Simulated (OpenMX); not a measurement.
Li3Ca, 4 atoms in the cell. The typed cell holds 4 atoms: a = 5.327 Å, b = 5.327 Å, c = 5.327 Å, α = 60.00°, β = 60.00°, γ = 60.00°. The cell comes from a database or a generator and needn't be the stable form of this composition. The cell isn't the ideal one: atoms moved at random, drawn with an rms of 0.05 Å.

- Program: OpenMX 3.8.5
- Task: single point
- Functional: PBE
- Potentials or basis: OpenMX 2013 PBE set, Ca9.0-s3p2d1, Li8.0-s3p2, grid cutoff 260 Ry
- k mesh: 7 × 7 × 7
- Occupations: fermi-dirac, width 0.05 eV
- Spin: no spin polarisation
- Mixing scheme: rmm-diisk
- SCF threshold: 1e-08 Ha
- Solver: band
- Max SCF cycles: 100

Potentials or basis: OpenMX 2013 PBE set, Ca9.0-s3p2d1, Li8.0-s3p2, grid cutoff 260 Ry.

The run is started by

```console
$ openmx Li3Ca.dat -nt 1 > Li3Ca.std
```

Hardware: 1 thread of Arm Neoverse V2, with other jobs on the host.

Task: How long does it take, and how much memory?

Result: Wall time 68 s on 1 thread of Arm Neoverse V2, on a shared host, peak memory 0.73 GiB. Counts: k points 172, basis 41, scf iterations 17.
